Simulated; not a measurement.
# C₂H₁₁BClNSi: single points with varied inputs

Aim: run C₂H₁₁BClNSi under a spread of inputs, and see what each costs and gives.

Method: the settings change from run to run; program: unnamed code, Gaussian basis.

1 further run of the same task is left out (it didn't finish).

## (1) The molecule

The geometry comes from an earlier relaxation with PBE0-D4 in a triple-zeta def2 set; it is a stationary point, not always the lowest conformer.

17 atoms, charge 0, spin multiplicity 1.

Atoms are counted from 1 here; the program's logs count them from 0.

Bond lengths: C1–B2 1.599 Å, C1–H7 1.096 Å, C1–H8 1.093 Å, C1–H9 1.097 Å, B2–C3 1.598 Å, B2–Cl4 1.892 Å, B2–N5 1.664 Å, C3–H10 1.098 Å, C3–H11 1.093 Å, C3–H12 1.096 Å, N5–Si6 1.808 Å, N5–H13 1.018 Å, N5–H14 1.019 Å, Si6–H15 1.478 Å, Si6–H16 1.484 Å, Si6–H17 1.471 Å. Angles: B2–C1–H7 114.6°, B2–C1–H8 109.1°, B2–C1–H9 112.3°, H7–C1–H8 106.0°, H7–C1–H9 107.7°, H8–C1–H9 106.7°, C1–B2–C3 116.1°, C1–B2–Cl4 111.6°, C1–B2–N5 109.1°, C3–B2–Cl4 111.0°, C3–B2–N5 106.5°, Cl4–B2–N5 101.3°, B2–C3–H10 112.0°, B2–C3–H11 110.2°, B2–C3–H12 113.3°, H10–C3–H11 106.6°, H10–C3–H12 107.8°, H11–C3–H12 106.6° and more.

## (2) rPW86-PBE/cc-pVDZ

Options: coordinates scaled by 1.12, rVV10 dispersion.

The input, in.yaml:

```yaml
crystal:
  periodic: [false, false, false]
  atoms:
    - {symbol: C, position_ang: [-0.933655, 0.646746, -1.397372]}
    - {symbol: B, position_ang: [0.052898, -0.606450, -0.582473]}
    - {symbol: C, position_ang: [-0.703174, -2.220689, -0.416523]}
    - {symbol: Cl, position_ang: [1.985388, -0.758229, -1.438714]}
    - {symbol: N, position_ang: [0.462828, -0.033547, 1.143463]}
    - {symbol: Si, position_ang: [1.047447, 1.897193, 1.315106]}
    - {symbol: H, position_ang: [-0.379707, 1.735753, -1.514794]}
    - {symbol: H, position_ang: [-1.192751, 0.275868, -2.535164]}
    - {symbol: H, position_ang: [-2.009646, 0.833255, -0.833904]}
    - {symbol: H, position_ang: [-1.792997, -2.163814, 0.150452]}
    - {symbol: H, position_ang: [-0.908982, -2.706325, -1.521308]}
    - {symbol: H, position_ang: [-0.003554, -3.022966, 0.194305]}
    - {symbol: H, position_ang: [1.276211, -0.745723, 1.506092]}
    - {symbol: H, position_ang: [-0.453816, -0.230137, 1.793362]}
    - {symbol: H, position_ang: [-0.347621, 2.785967, 1.388822]}
    - {symbol: H, position_ang: [1.870159, 2.014898, 2.754413]}
    - {symbol: H, position_ang: [2.009915, 2.297751, 0.039597]}
basis:
  gaussian: {orbitals: cc-pVDZ}
hamiltonian: {xc: {name: rPW86-PBE}, dispersion: rvv10}
```

Command:

```sh
> dft run in.yaml --threads 4 --pin off --events-out ev --progress --plain --max-ram 11315MiB
```

The program printed:

```text
Functional definition: rPW86-PBE+rVV10
  name "rPW86-PBE+rVV10"
  cite "Murray, Lee & Langreth, J. Chem. Theory Comput. 5, 2754 (2009) doi:10.1021/ct900365q"
  cite "Perdew, Burke & Ernzerhof, Phys. Rev. Lett. 77, 3865 (1996) doi:10.1103/PhysRevLett.77.3865"
  cite "Vydrov & Van Voorhis, J. Chem. Phys. 133, 244103 (2010) doi:10.1063/1.3521275"
  cite "Sabatini, Gorni & de Gironcoli, Phys. Rev. B 87, 041108(R) (2013) doi:10.1103/PhysRevB.87.041108"
  parent "pbe"
  exchange = rpw86_x
  correlation = pbe_c + rvv10(6.3, 0.0093)
1852 factors; their error is unknown
mean field evaluation 1: about -24827.0842 eV, gradient 7.7e1 eV
mean field evaluation 2: about -24787.2631 eV, gradient 1.3e2 eV
mean field evaluation 4: about -24840.9208 eV, gradient 1.3e1 eV
mean field evaluation 8: about -24841.3856 eV, gradient 2.5e-1 eV
mean field evaluation 16: about -24841.3016 eV, gradient 1.0e-3 eV
mean field -24841.30157162 eV, -912.9009947180 hartree, gradient 2.4e-5 eV, S^2 0.000000; 0 other end points of the search recorded, 0 dependent functions left out
reference -24841.30170298 eV, -912.9009995456 hartree; 33, 33 occupied and 114, 114 virtual orbitals, 1852 factors
Total energy: -24841.30170298 eV, -912.9009995456 hartree
```

It took 6.5 s on 4 threads of Arm Neoverse V2, shared host.

## (3) MP2/x2c-TZVPPall

Options: high accuracy, the search for lower states set to full.

The input, in.yaml:

```yaml
crystal:
  periodic: [false, false, false]
  atoms:
    - {symbol: C, position_ang: [-0.833620, 0.577451, -1.247653]}
    - {symbol: B, position_ang: [0.047230, -0.541473, -0.520065]}
    - {symbol: C, position_ang: [-0.627834, -1.982758, -0.371895]}
    - {symbol: Cl, position_ang: [1.772668, -0.676990, -1.284566]}
    - {symbol: N, position_ang: [0.413239, -0.029953, 1.020949]}
    - {symbol: Si, position_ang: [0.935221, 1.693923, 1.174201]}
    - {symbol: H, position_ang: [-0.339024, 1.549779, -1.352494]}
    - {symbol: H, position_ang: [-1.064957, 0.246311, -2.263540]}
    - {symbol: H, position_ang: [-1.794326, 0.743978, -0.744557]}
    - {symbol: H, position_ang: [-1.600890, -1.931977, 0.134332]}
    - {symbol: H, position_ang: [-0.811591, -2.416361, -1.358310]}
    - {symbol: H, position_ang: [-0.003173, -2.699077, 0.173487]}
    - {symbol: H, position_ang: [1.139474, -0.665824, 1.344725]}
    - {symbol: H, position_ang: [-0.405193, -0.205480, 1.601216]}
    - {symbol: H, position_ang: [-0.310375, 2.487471, 1.240019]}
    - {symbol: H, position_ang: [1.669785, 1.799016, 2.459298]}
    - {symbol: H, position_ang: [1.794567, 2.051564, 0.035354]}
basis:
  gaussian: {orbitals: x2c-TZVPPall}
hamiltonian: {xc: {name: HF}}
correlation: {method: mp2}
accuracy: high
scf: {lower_state_search: full}
```

Launched as before.

The program printed:

```text
Functional definition: HF
  name "HF"
  cite "Fock, Z. Phys. 61, 126 (1930) doi:10.1007/BF01340294"
  parent pbe
  exchange = exact_x
  correlation = 0
6513 factors; integrals over basis functions are off by at most 5.4e-8 eV
mean field evaluation 1: about -24809.8219 eV, gradient 4.5e1 eV
mean field evaluation 2: about -24810.0790 eV, gradient 4.5e1 eV
mean field evaluation 4: about -24815.5509 eV, gradient 4.9e0 eV
mean field evaluation 8: about -24815.6383 eV, gradient 2.6e-1 eV
mean field evaluation 16: about -24815.6386 eV, gradient 7.4e-7 eV
mean field -24815.63864475 eV, -911.9578995507 hartree, gradient 2.4e-8 eV, S^2 0.000000; 0 other end points of the search recorded, 0 dependent functions left out
14 core orbitals not correlated: weight in the atoms' cores, before any rotation towards them, 1.000 or more for the frozen orbitals, at most 0.000 for the correlated occupied ones
reference -24815.63864475 eV, -911.9578995507 hartree; 19, 19 occupied and 329, 329 virtual orbitals, 6513 factors
second order -27.83605525 eV of doubles, -0.00000000 eV of singles
Total energy: -24843.47470000 eV, -912.9808557131 hartree
Relativity: scalar
```

It took 39 s on 4 threads of Arm Neoverse V2, shared host; peak memory 4.6 GiB.

## (4) B3LYP/aug-pcseg-2

Options: unrestricted orbitals, D3(BJ) dispersion, relativity set to scalar.

Edit in.yaml of step 3 so:

```diff
@@ -21,6 +21,5 @@
 basis:
-  gaussian: {orbitals: x2c-TZVPPall}
-hamiltonian: {xc: {name: HF}}
-correlation: {method: mp2}
-accuracy: high
-scf: {lower_state_search: full}
+  gaussian: {orbitals: aug-pcseg-2}
+magnetization: {spin_polarized: true, initial_magnetization: 0}
+hamiltonian: {xc: {name: B3LYP}, dispersion: d3bj, pseudopotentials: {relativity: scalar}}
+output: {forces: true}
```

The command is unchanged.

The program printed, cut to the lines that bear on the results:

```text
Functional definition: B3LYP
  name "B3LYP"
  cite "Stephens, Devlin, Chabalowski & Frisch, J. Phys. Chem. 98, 11623 (1994) doi:10.1021/j100096a001"
  cite "Becke, Phys. Rev. A 38, 3098 (1988) doi:10.1103/PhysRevA.38.3098"
  cite "Lee, Yang & Parr, Phys. Rev. B 37, 785 (1988) doi:10.1103/PhysRevB.37.785"
  cite "Vosko, Wilk & Nusair, Can. J. Phys. 58, 1200 (1980) doi:10.1139/p80-159"
[...]
2142 factors; their error is unknown
[...]
mean field -24878.06762775 eV, -914.2521223600 hartree, gradient 4.7e-5 eV, S^2 0.000000; 0 other end points of the search recorded, 0 dependent functions left out
[...]
reference -24878.06800866 eV, -914.2521363581 hartree; 33, 33 occupied and 504, 504 virtual orbitals, 2142 factors
Total energy: -24878.88974123 eV, -914.2823344731 hartree
Relativity: scalar
Atom 0 at    -0.833620     0.577451    -1.247653 Å, force    -0.066339     0.069228    -0.093094 eV/Å
[...]
Atom 7 at    -1.064957     0.246311    -2.263540 Å, force     0.008683     0.024836     0.065597 eV/Å
Atom 8 at    -1.794326     0.743978    -0.744557 Å, force     0.064661    -0.006881    -0.025327 eV/Å
Atom 9 at    -1.600890    -1.931977     0.134332 Å, force     0.057598    -0.001354    -0.022014 eV/Å
Atom 10 at    -0.811591    -2.416361    -1.358310 Å, force     0.006169     0.017962     0.062712 eV/Å
Atom 11 at    -0.003173    -2.699077     0.173487 Å, force    -0.040800     0.045363    -0.026738 eV/Å
Atom 12 at     1.139474    -0.665824     1.344725 Å, force    -0.034771     0.017352     0.008195 eV/Å
Atom 13 at    -0.405193    -0.205480     1.601216 Å, force     0.026702    -0.006911    -0.007637 eV/Å
Atom 14 at    -0.310375     2.487471     1.240019 Å, force     0.118939    -0.080477    -0.008729 eV/Å
Atom 15 at     1.669785     1.799016     2.459298 Å, force    -0.064679    -0.009930    -0.115504 eV/Å
Atom 16 at     1.794567     2.051564     0.035354 Å, force    -0.098183    -0.037653     0.126431 eV/Å
Dipole moment:    -0.235008     0.370506     0.972702 e Å
```

Wall time 50 s (4 threads of Arm Neoverse V2, shared host); peak memory 2.2 GiB.

Largest force 0.279 eV/Å, dipole 5.13 D, ⟨S²⟩ 0.000.

## (5) PBE-QIDH/def2-SVPD

Set apart from the defaults: charge +1, multiplicity 2, coordinates scaled by 1.12, the search for lower states set to full.

The input, in.yaml:

```yaml
crystal:
  periodic: [false, false, false]
  atoms:
    - {symbol: C, position_ang: [-0.933655, 0.646746, -1.397372]}
    - {symbol: B, position_ang: [0.052898, -0.606450, -0.582473]}
    - {symbol: C, position_ang: [-0.703174, -2.220689, -0.416523]}
    - {symbol: Cl, position_ang: [1.985388, -0.758229, -1.438714]}
    - {symbol: N, position_ang: [0.462828, -0.033547, 1.143463]}
    - {symbol: Si, position_ang: [1.047447, 1.897193, 1.315106]}
    - {symbol: H, position_ang: [-0.379707, 1.735753, -1.514794]}
    - {symbol: H, position_ang: [-1.192751, 0.275868, -2.535164]}
    - {symbol: H, position_ang: [-2.009646, 0.833255, -0.833904]}
    - {symbol: H, position_ang: [-1.792997, -2.163814, 0.150452]}
    - {symbol: H, position_ang: [-0.908982, -2.706325, -1.521308]}
    - {symbol: H, position_ang: [-0.003554, -3.022966, 0.194305]}
    - {symbol: H, position_ang: [1.276211, -0.745723, 1.506092]}
    - {symbol: H, position_ang: [-0.453816, -0.230137, 1.793362]}
    - {symbol: H, position_ang: [-0.347621, 2.785967, 1.388822]}
    - {symbol: H, position_ang: [1.870159, 2.014898, 2.754413]}
    - {symbol: H, position_ang: [2.009915, 2.297751, 0.039597]}
basis:
  gaussian: {orbitals: def2-SVPD}
total_charge: 1
magnetization: {spin_polarized: true, initial_magnetization: 1}
hamiltonian: {xc: {name: PBE-QIDH}}
scf: {lower_state_search: full}
output: {forces: true}
```

Launched as before.

The program printed, cut to the lines that bear on the results:

```text
Functional definition: PBE-QIDH
  name "PBE-QIDH"
  cite "Brémond, Sancho-García, Pérez-Jiménez & Adamo, J. Chem. Phys. 141, 031101 (2014) doi:10.1063/1.4890314"
  cite "Perdew, Burke & Ernzerhof, Phys. Rev. Lett. 77, 3865 (1996) doi:10.1103/PhysRevLett.77.3865"
[...]
2153 factors; integrals over basis functions are off by at most 1.2e-3 eV
[...]
mean field -24771.39127671 eV, -910.3318387670 hartree, gradient 8.6e-6 eV, S^2 0.758618; 10 other end points of the search recorded, 0 dependent functions left out
14 core orbitals not correlated: weight in the atoms' cores, before any rotation towards them, 1.000 or more for the frozen orbitals, at most 0.000 for the correlated occupied ones
reference -24771.39129560 eV, -910.3318394611 hartree; 19, 18 occupied and 186, 187 virtual orbitals, 2153 factors
second order -26.44382006 eV of doubles, -0.00000000 eV of singles
[...]
Atom 7 at    -1.192751     0.275868    -2.535164 Å, force     0.713966     0.871638     2.987206 eV/Å
Atom 8 at    -2.009646     0.833255    -0.833904 Å, force     2.953481    -0.763657    -1.198090 eV/Å
Atom 9 at    -1.792997    -2.163814     0.150452 Å, force     2.935929     0.316101    -1.447711 eV/Å
Atom 10 at    -0.908982    -2.706325    -1.521308 Å, force     0.586752     1.384293     2.835921 eV/Å
Atom 11 at    -0.003554    -3.022966     0.194305 Å, force    -1.726297     2.256324    -1.564562 eV/Å
Atom 12 at     1.276211    -0.745723     1.506092 Å, force    -2.694093     2.380860    -0.928160 eV/Å
Atom 13 at    -0.453816    -0.230137     1.793362 Å, force     3.031294     0.609365    -2.095185 eV/Å
Atom 14 at    -0.347621     2.785967     1.388822 Å, force     2.024497    -1.488375    -0.236510 eV/Å
Atom 15 at     1.870159     2.014898     2.754413 Å, force    -1.235924    -0.348738    -2.207593 eV/Å
Atom 16 at     2.009915     2.297751     0.039597 Å, force    -1.474194    -0.838992     1.747801 eV/Å
Dipole moment:    -0.154359    -0.040293     0.508978 e Å
```

Wall time 100 s (4 threads of Arm Neoverse V2, shared host); peak memory 1.3 GiB.

Largest force 3.735 eV/Å, ⟨S²⟩ 0.759.

## (6) HSE06/def2-SVPD

This run has atoms shaken by 0.15 Å.

The input, in.yaml:

```yaml
crystal:
  periodic: [false, false, false]
  atoms:
    - {symbol: C, position_ang: [-0.881396, 0.627342, -1.311137]}
    - {symbol: B, position_ang: [0.349141, -0.697290, -0.619230]}
    - {symbol: C, position_ang: [-0.703150, -1.958842, -0.265753]}
    - {symbol: Cl, position_ang: [1.742754, -0.582682, -0.996523]}
    - {symbol: N, position_ang: [0.590091, 0.047554, 1.100498]}
    - {symbol: Si, position_ang: [0.959672, 1.521095, 1.196172]}
    - {symbol: H, position_ang: [-0.214191, 1.877843, -1.464541]}
    - {symbol: H, position_ang: [-1.183629, 0.548053, -2.067318]}
    - {symbol: H, position_ang: [-1.687577, 0.805416, -0.470387]}
    - {symbol: H, position_ang: [-1.387774, -1.959172, 0.003489]}
    - {symbol: H, position_ang: [-0.955405, -2.465043, -1.129652]}
    - {symbol: H, position_ang: [-0.070283, -2.965625, 0.080227]}
    - {symbol: H, position_ang: [1.400464, -0.593962, 1.605060]}
    - {symbol: H, position_ang: [-0.611369, -0.208867, 1.736277]}
    - {symbol: H, position_ang: [-0.029163, 2.468348, 1.098946]}
    - {symbol: H, position_ang: [1.587482, 1.591652, 2.333340]}
    - {symbol: H, position_ang: [1.870001, 2.109478, 0.293914]}
basis:
  gaussian: {orbitals: def2-SVPD}
hamiltonian: {xc: {name: HSE06}}
output: {forces: true}
```

Same command.

The program printed, cut to the lines that bear on the results:

```text
Functional definition: HSE06
  name "HSE06"
  cite "Heyd, Scuseria & Ernzerhof, J. Chem. Phys. 118, 8207 (2003) doi:10.1063/1.1564060"
  cite "Krukau, Vydrov, Izmaylov & Scuseria, J. Chem. Phys. 125, 224106 (2006) doi:10.1063/1.2404663"
  cite "Heyd & Scuseria, J. Chem. Phys. 120, 7274 (2004) doi:10.1063/1.1668634"
  cite "Ernzerhof & Perdew, J. Chem. Phys. 109, 3313 (1998) doi:10.1063/1.476928"
  cite "Perdew, Burke & Ernzerhof, Phys. Rev. Lett. 77, 3865 (1996) doi:10.1103/PhysRevLett.77.3865"
  parent pbe
[...]
  # The whole range is PBE's own exchange, as in plane waves. The composition of these papers is wPBEh.
[...]
1907 factors; their error is unknown
261 factors; integrals over basis functions are off by at most 4.1e-7 eV
[...]
Atom 7 at    -1.183629     0.548053    -2.067318 Å, force    -8.627737    -2.840645   -20.823032 eV/Å
Atom 8 at    -1.687577     0.805416    -0.470387 Å, force     1.284953    -0.219939    -1.785482 eV/Å
Atom 9 at    -1.387774    -1.959172     0.003489 Å, force   -35.770659     1.366447    15.980583 eV/Å
Atom 10 at    -0.955405    -2.465043    -1.129652 Å, force    -0.219352    -0.760669    -3.396008 eV/Å
Atom 11 at    -0.070283    -2.965625     0.080227 Å, force    -1.466035     2.519513     0.198090 eV/Å
Atom 12 at     1.400464    -0.593962     1.605060 Å, force    -3.058753     1.693531    -1.579771 eV/Å
Atom 13 at    -0.611369    -0.208867     1.736277 Å, force     4.967506     0.932999    -2.265404 eV/Å
Atom 14 at    -0.029163     2.468348     1.098946 Å, force    -2.497911     1.528356     0.134262 eV/Å
Atom 15 at     1.587482     1.591652     2.333340 Å, force     2.526597     0.851264     4.976000 eV/Å
Atom 16 at     1.870001     2.109478     0.293914 Å, force     1.411629     0.110814    -1.525089 eV/Å
Dipole moment:    -0.016345    -0.213033     0.620986 e Å
```

Run time: 7 s. Hardware: 4 threads of Arm Neoverse V2, shared host; peak memory 0.85 GiB.

Largest force 42.004 eV/Å, dipole 3.15 D.

## (7) PBEsol/6-31++G**

Options: atoms shaken by 0.03 Å, D4 dispersion, relativity set to scalar, high accuracy.

The input, in.yaml:

```yaml
crystal:
  periodic: [false, false, false]
  atoms:
    - {symbol: C, position_ang: [-0.837986, 0.563011, -1.197072]}
    - {symbol: B, position_ang: [0.115756, -0.545033, -0.535968]}
    - {symbol: C, position_ang: [-0.642825, -2.034038, -0.363616]}
    - {symbol: Cl, position_ang: [1.769516, -0.668364, -1.323719]}
    - {symbol: N, position_ang: [0.463796, -0.066366, 1.027988]}
    - {symbol: Si, position_ang: [0.977736, 1.783019, 1.101690]}
    - {symbol: H, position_ang: [-0.332936, 1.523875, -1.391280]}
    - {symbol: H, position_ang: [-0.989723, 0.259232, -2.215055]}
    - {symbol: H, position_ang: [-1.779943, 0.673065, -0.801623]}
    - {symbol: H, position_ang: [-1.544944, -1.946058, 0.124038]}
    - {symbol: H, position_ang: [-0.803197, -2.430481, -1.414279]}
    - {symbol: H, position_ang: [0.020281, -2.662044, 0.221036]}
    - {symbol: H, position_ang: [1.116051, -0.683947, 1.321710]}
    - {symbol: H, position_ang: [-0.463384, -0.224039, 1.549154]}
    - {symbol: H, position_ang: [-0.343985, 2.420081, 1.273095]}
    - {symbol: H, position_ang: [1.706117, 1.798416, 2.485702]}
    - {symbol: H, position_ang: [1.814860, 2.075448, 0.065213]}
basis:
  gaussian: {orbitals: "6-31++G**"}
hamiltonian: {xc: {name: PBEsol}, dispersion: d4, pseudopotentials: {relativity: scalar}}
accuracy: high
output: {forces: true}
```

The command is unchanged.

The program printed, cut to the lines that bear on the results:

```text
Functional definition: PBEsol
  name "PBEsol"
  cite "Perdew et al., Phys. Rev. Lett. 100, 136406 (2008) doi:10.1103/PhysRevLett.100.136406"
  cite "Perdew, Burke & Ernzerhof, Phys. Rev. Lett. 77, 3865 (1996) doi:10.1103/PhysRevLett.77.3865"
  parent pbesol
[...]
4162 factors; integrals over basis functions are off by at most 4.1e-9 eV
[...]
mean field -24803.07716389 eV, -911.4962736433 hartree, gradient 5.0e-8 eV, S^2 0.000000; 0 other end points of the search recorded, 0 dependent functions left out
[...]
reference -24803.07717219 eV, -911.4962739484 hartree; 33, 33 occupied and 155, 155 virtual orbitals, 4162 factors
Total energy: -24803.23746664 eV, -911.5021646607 hartree
Relativity: scalar
Atom 0 at    -0.837986     0.563011    -1.197072 Å, force     3.251678    -0.201610    -1.003379 eV/Å
[...]
Atom 7 at    -0.989723     0.259232    -2.215055 Å, force    -0.289665    -0.629508    -1.166539 eV/Å
Atom 8 at    -1.779943     0.673065    -0.801623 Å, force    -2.689275     0.511182     1.460307 eV/Å
Atom 9 at    -1.544944    -1.946058     0.124038 Å, force    -2.752156     0.231650     1.319864 eV/Å
Atom 10 at    -0.803197    -2.430481    -1.414279 Å, force     0.134589    -0.006999     0.979556 eV/Å
Atom 11 at     0.020281    -2.662044     0.221036 Å, force     0.342660    -0.854683     0.127864 eV/Å
Atom 12 at     1.116051    -0.683947     1.321710 Å, force     3.168174    -2.878225     1.794621 eV/Å
Atom 13 at    -0.463384    -0.224039     1.549154 Å, force     1.561976     0.259877    -0.539910 eV/Å
Atom 14 at    -0.343985     2.420081     1.273095 Å, force    -0.117474     0.362830    -0.208715 eV/Å
Atom 15 at     1.706117     1.798416     2.485702 Å, force    -0.325956     0.235345    -0.891978 eV/Å
Atom 16 at     1.814860     2.075448     0.065213 Å, force     1.610683     0.709619    -2.298743 eV/Å
Dipole moment:    -0.183721     0.529086     0.868730 e Å
```

Run time: 16 s. Hardware: 4 threads of Arm Neoverse V2, shared host; peak memory 1.1 GiB.

Largest force 5.944 eV/Å, dipole 4.96 D.

(Part 1 of 2 ends here.)
